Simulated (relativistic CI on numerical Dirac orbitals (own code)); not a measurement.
# Ce XXXV (Ce³⁴⁺): levels and lines, part 2 of 2

What are the lowest levels and the strongest lines of Ce³⁴⁺? One CI run answers it; further runs change one setting each.

Calculated with an in-house relativistic CI code, version 2; Dirac-Coulomb-Breit CI, KLI orbitals optimised for each configuration. Earlier steps stand in the parts before.

### 3 Correlation estimate p86

Settings of the run:

```ini
atom Ce  Z=58  charge=34  electrons=24
nucleus A=140  rms_radius_fm=4.8771
hamiltonian dirac-coulomb  breit=on  qed=on  c_scale=1
orbitals kli  potential=per-configuration
slater_scale 1
correlation p86
mixing on
configurations
  [Ar] 3d6
  [Ne] 3s2 3p5 3d7
  [Ne] 3s2 3p4 3d8
  [Ne] 3s 3p6 3d7
  [Ne] 3p6 3d8
  [Ne] 3s 3p5 3d8
  [Ar] 3d5 4s
  [Ar] 3d5 4p
  [Ar] 3d5 4d
  [Ne] 3s2 3p4 3d7 4s
  [Ne] 3s2 3p5 3d6 4s
  [Ar] 3d5 4f
  [Ar] 3d4 4s2
  [Ne] 3s 3p6 3d6 4s
  [Ne] 3p6 3d7 4s
  [Ar] 3d5 5s
end
```

Result record:

```text
status: converged
levels [i, E_cm, J2, conf, term, w_term, w_jj]:
  - [0, 0, 8, "3s2 3p6 3d6", "5D", 0.5149, 0.8606]
  - [1, 41563.848, 4, "3s2 3p6 3d6", "3P", 0.4424, 0.8731]
  - [2, 110534.45, 0, "3s2 3p6 3d6", "3P", 0.3869, 0.6586]
  - [3, 127600.13, 6, "3s2 3p6 3d6", "5D", 0.7808, 0.8907]
  - [4, 152408.81, 2, "3s2 3p6 3d6", "5D", 0.6255, 0.8991]
  - [5, 157787.63, 8, "3s2 3p6 3d6", "5D", 0.3295, 0.8418]
  - [6, 202489.33, 10, "3s2 3p6 3d6", "3G", 0.5709, 0.9938]
  - [7, 203567.54, 12, "3s2 3p6 3d6", "3H", 0.7415, 0.9763]
  - [8, 233192.82, 4, "3s2 3p6 3d6", "3F", 0.5121, 0.8455]
  - [9, 238744.58, 6, "3s2 3p6 3d6", "3F", 0.3384, 0.9159]
  - [10, 282713.39, 4, "3s2 3p6 3d6", "5D", 0.4876, 0.6408]
  - [11, 305254.79, 8, "3s2 3p6 3d6", "3G", 0.4378, 0.7614]
  - [12, 310114.33, 2, "3s2 3p6 3d6", "3D", 0.5501, 0.8405]
  - [13, 313610.37, 0, "3s2 3p6 3d6", "3P", 0.7591, 0.3762]
  - [14, 318665.19, 4, "3s2 3p6 3d6", "3D", 0.3846, 0.51]
  - [15, 327385.47, 0, "3s2 3p6 3d6", "1S", 0.4916, 0.6459]
  - "... 184 more rows left out ..."
n_levels_all: 2582
total_energy [Ha]: -8076.7181122
configurations [conf, odd, states, E_av_cm, breit_Ha, qed_Ha, corr_Ha]:
  - ["3s2 3p6 3d6", 0, 210, 355437, 6.977, 4.911, -1.73]
  - ["3s2 3p5 3d7", 1, 720, 2.70806e+06, 6.921, 4.906, -1.721]
  - ["3s2 3p4 3d8", 0, 675, 5.10843e+06, 6.868, 4.901, -1.713]
  - ["3s 3p6 3d7", 0, 240, 4.50962e+06, 6.942, 4.848, -1.715]
  - ["3p6 3d8", 0, 45, 8.72832e+06, 6.91, 4.786, -1.701]
  - ["3s 3p5 3d8", 1, 540, 6.85185e+06, 6.887, 4.843, -1.707]
  - ["3s2 3p6 3d5 4s", 0, 504, 7.7551e+06, 6.963, 4.935, -1.665]
  - ["3s2 3p6 3d5 4p", 1, 1512, 8.41937e+06, 6.969, 4.916, -1.662]
  - ["3s2 3p6 3d5 4d", 0, 2520, 9.29414e+06, 6.949, 4.914, -1.66]
  - ["3s2 3p4 3d7 4s", 0, 3600, 1.23956e+07, 6.849, 4.924, -1.647]
  - ["3s2 3p5 3d6 4s", 1, 2520, 1.00512e+07, 6.905, 4.93, -1.655]
  - ["3s2 3p6 3d5 4f", 1, 3528, 1.00761e+07, 6.937, 4.914, -1.681]
  - ["3s2 3p6 3d4 4s2", 0, 210, 1.53908e+07, 6.95, 4.96, -1.626]
  - ["3s 3p6 3d6 4s", 0, 840, 1.18656e+07, 6.925, 4.871, -1.649]
  - "... 2 more rows left out ..."
ionisation_energy [eV]: 2281.96
```

Run time: 1.1 s. Hardware: 1 thread, shared host.

Shifts of the excitation energies against the main run, counted from its lowest level (cm⁻¹):

```
                         level  main run  shift
             3d6 [3d5/2^2] J=2     41560   +4.2
             3d6 [3d5/2^2] J=0    110528   +6.0
                       3d6 5D3    127602   -1.8
     3d6 [3d3/2^3 3d5/2^3] J=1    152408   +0.8
     3d6 [3d3/2^3 3d5/2^3] J=4    157790   -2.2
     3d6 [3d3/2^3 3d5/2^3] J=5    202493   -3.7
     3d6 [3d3/2^3 3d5/2^3] J=6    203573   -5.6
     3d6 [3d3/2^3 3d5/2^3] J=2    233190   +3.1
3d6 [3d3/2^3 3d5/2^3] J=3 (ii)    238743   +1.1
                  3d6 5D2 + 3F    282713   +0.7
3d6 [3d3/2^3 3d5/2^3] J=4 (ii)    305254   +0.7
3d6 [3d3/2^3 3d5/2^3] J=1 (ii)    310111   +3.5
```

### 4 Without QED terms

Settings: those of step 3 with these lines changed.

```diff
@@ -2,6 +2,6 @@
 nucleus A=140  rms_radius_fm=4.8771
-hamiltonian dirac-coulomb  breit=on  qed=on  c_scale=1
+hamiltonian dirac-coulomb  breit=on  qed=off  c_scale=1
 orbitals kli  potential=per-configuration
 slater_scale 1
-correlation p86
+correlation none
 mixing on
```

Result record:

```text
status: converged
levels [i, E_cm, J2, conf, term, w_term, w_jj]:
  - [0, 0, 8, "3s2 3p6 3d6", "5D", 0.5159, 0.8598]
  - [1, 41572.252, 4, "3s2 3p6 3d6", "3P", 0.4424, 0.8725]
  - [2, 110398.59, 0, "3s2 3p6 3d6", "3P", 0.3863, 0.6573]
  - [3, 127141.75, 6, "3s2 3p6 3d6", "5D", 0.7814, 0.8903]
  - [4, 151946.11, 2, "3s2 3p6 3d6", "5D", 0.6261, 0.8987]
  - [5, 157423.05, 8, "3s2 3p6 3d6", "5D", 0.3288, 0.841]
  - [6, 202084.5, 10, "3s2 3p6 3d6", "3G", 0.5707, 0.9938]
  - [7, 203153.65, 12, "3s2 3p6 3d6", "3H", 0.7419, 0.9762]
  - [8, 232778.05, 4, "3s2 3p6 3d6", "3F", 0.5122, 0.8445]
  - [9, 238305.16, 6, "3s2 3p6 3d6", "3F", 0.339, 0.9155]
  - [10, 281987.83, 4, "3s2 3p6 3d6", "5D", 0.4891, 0.644]
  - [11, 304734.12, 8, "3s2 3p6 3d6", "3G", 0.438, 0.7599]
  - [12, 309622.71, 2, "3s2 3p6 3d6", "3D", 0.5512, 0.8398]
  - [13, 313200.74, 0, "3s2 3p6 3d6", "3P", 0.7514, 0.3657]
  - [14, 318020.75, 4, "3s2 3p6 3d6", "3D", 0.3874, 0.5072]
  - [15, 326640.13, 0, "3s2 3p6 3d6", "1S", 0.49, 0.6358]
  - "... 184 more rows left out ..."
n_levels_all: 2582
total_energy [Ha]: -8079.8966194
configurations [conf, odd, states, E_av_cm, breit_Ha, qed_Ha, corr_Ha]:
  - ["3s2 3p6 3d6", 0, 210, 354761, 6.977, 4.911, "-"]
  - ["3s2 3p5 3d7", 1, 720, 2.70662e+06, 6.921, 4.906, "-"]
  - ["3s2 3p4 3d8", 0, 675, 5.10652e+06, 6.868, 4.901, "-"]
  - ["3s 3p6 3d7", 0, 240, 4.51945e+06, 6.942, 4.848, "-"]
  - ["3p6 3d8", 0, 45, 8.749e+06, 6.91, 4.786, "-"]
  - ["3s 3p5 3d8", 1, 540, 6.86123e+06, 6.887, 4.843, "-"]
  - ["3s2 3p6 3d5 4s", 0, 504, 7.73488e+06, 6.963, 4.935, "-"]
  - ["3s2 3p6 3d5 4p", 1, 1512, 8.40282e+06, 6.969, 4.916, "-"]
  - ["3s2 3p6 3d5 4d", 0, 2520, 9.27769e+06, 6.949, 4.914, "-"]
  - ["3s2 3p4 3d7 4s", 0, 3600, 1.2374e+07, 6.849, 4.924, "-"]
  - ["3s2 3p5 3d6 4s", 1, 2520, 1.00301e+07, 6.905, 4.93, "-"]
  - ["3s2 3p6 3d5 4f", 1, 3528, 1.00643e+07, 6.937, 4.914, "-"]
  - ["3s2 3p6 3d4 4s2", 0, 210, 1.53567e+07, 6.95, 4.96, "-"]
  - ["3s 3p6 3d6 4s", 0, 840, 1.18559e+07, 6.925, 4.871, "-"]
  - "... 2 more rows left out ..."
ionisation_energy [eV]: 2279.86
```

Run time: 0.77 s. Hardware: 1 thread, shared host.

How the levels moved (cm⁻¹, from the main run's lowest level):

```
                         level  main run   shift
             3d6 [3d5/2^2] J=2     41560   +12.6
             3d6 [3d5/2^2] J=0    110528  -129.9
                       3d6 5D3    127602  -460.1
     3d6 [3d3/2^3 3d5/2^3] J=1    152408  -461.9
     3d6 [3d3/2^3 3d5/2^3] J=4    157790  -366.8
     3d6 [3d3/2^3 3d5/2^3] J=5    202493  -408.5
     3d6 [3d3/2^3 3d5/2^3] J=6    203573  -419.5
     3d6 [3d3/2^3 3d5/2^3] J=2    233190  -411.7
3d6 [3d3/2^3 3d5/2^3] J=3 (ii)    238743  -438.3
                  3d6 5D2 + 3F    282713  -724.8
3d6 [3d3/2^3 3d5/2^3] J=4 (ii)    305254  -520.0
3d6 [3d3/2^3 3d5/2^3] J=1 (ii)    310111  -488.1
```

### 5 The first configuration alone

Settings of the run:

```ini
atom Ce  Z=58  charge=34  electrons=24
nucleus A=140  rms_radius_fm=4.8771
hamiltonian dirac-coulomb  breit=on  qed=on  c_scale=1
orbitals kli  potential=per-configuration
slater_scale 1
correlation none
mixing on
configurations
  [Ar] 3d6
end
```

Result record:

```text
status: converged
levels [i, E_cm, J2, conf, term, w_term, w_jj]:
  - [0, 0, 8, "3d6", "5D", 0.5294, 0.854]
  - [1, 47406.584, 4, "3d6", "3P", 0.4291, 0.8674]
  - [2, 118063.03, 0, "3d6", "5D", 0.3986, 0.6317]
  - [3, 125597.78, 6, "3d6", "5D", 0.791, 0.8862]
  - [4, 153627.15, 2, "3d6", "5D", 0.6435, 0.894]
  - [5, 155346.03, 8, "3d6", "5D", 0.3177, 0.8398]
  - [6, 196638.7, 12, "3d6", "3H", 0.7381, 0.9784]
  - [7, 198159.58, 10, "3d6", "3G", 0.5604, 0.9934]
  - [8, 237974.9, 4, "3d6", "3F", 0.5235, 0.8306]
  - [9, 240609.6, 6, "3d6", "3F", 0.3378, 0.9143]
  - [10, 284208.29, 4, "3d6", "5D", 0.4806, 0.655]
  - [11, 306319.54, 8, "3d6", "3G", 0.4414, 0.733]
  - "... 22 more rows left out ..."
n_levels_all: 34
total_energy [Ha]: -8074.9398131
configurations [conf, odd, states, E_av_cm, breit_Ha, qed_Ha, corr_Ha]:
  - ["3d6", 0, 210, 344770, 6.977, 4.911, "-"]
```

It took 0.038 s on 1 thread, shared host.

Shifts of the excitation energies against the main run, counted from its lowest level (cm⁻¹): (levels that can't be paired are left out)

```
                         level  main run    shift
             3d6 [3d5/2^2] J=2     41560  +5847.0
                       3d6 5D3    127602  -2004.1
     3d6 [3d3/2^3 3d5/2^3] J=1    152408  +1219.1
     3d6 [3d3/2^3 3d5/2^3] J=4    157790  -2443.8
     3d6 [3d3/2^3 3d5/2^3] J=5    202493  -4333.5
     3d6 [3d3/2^3 3d5/2^3] J=6    203573  -6934.4
     3d6 [3d3/2^3 3d5/2^3] J=2    233190  +4785.2
3d6 [3d3/2^3 3d5/2^3] J=3 (ii)    238743  +1866.1
                  3d6 5D2 + 3F    282713  +1495.6
3d6 [3d3/2^3 3d5/2^3] J=4 (ii)    305254  +1065.4
3d6 [3d3/2^3 3d5/2^3] J=1 (ii)    310111  +4906.7
```

### 6 The runs side by side

What follows sums up all 2 parts.

| run | time | mean size of shift, levels followed (cm⁻¹) | lowest level | ionisation energy (eV) |
| --- | --- | --- | --- | --- |
| main run | 1.1 s | 0 | 3d6 [3d5/2^2] J=4 | 2279.9 |
| correlation estimate p86 | 1.1 s | 2.8 | 3d6 [3d5/2^2] J=4 | 2282.0 |
| without QED terms | 0.77 s | 404 | 3d6 [3d5/2^2] J=4 | 2279.9 |
| the first configuration alone | 0.038 s | 3355 | 3d6 [3d5/2^2] J=4 | - |

The tabulated theoretical ionisation energy (NIST) is 2280 eV.

### 7 What came out

| quantity | value |
| --- | --- |
| lowest level | 3d6 [3d5/2^2] J=4 |
| first excitation | 3d6 [3d5/2^2] J=2, 41560 cm⁻¹ |
| lowest level of the other parity | 3p5 3d7 5G°6, 245.66 eV |
| levels in the model | 2582 |
| fastest E1 line (by rate) to the lowest level among the lowest 200 of 2582 levels | 4.361 nm, from 3p5 3d7 5P°3 + 3D° |
| ionisation energy | 2279.9 eV |
| ionisation energy, tabulated theoretical (NIST) | 2280 eV |

What this shows: The lowest level is 3d6 [3d5/2^2] J=4, 51 % pure in LS and 86 % in jj coupling; over the low levels the means are 52 and 79 %, so jj coupling describes them better. The ionisation energy agrees with the tabulated theoretical value within its uncertainty of 5 eV. The largest mover is «the first configuration alone» (3355 cm⁻¹ on average). Lifetimes count radiative decay inside the model alone.
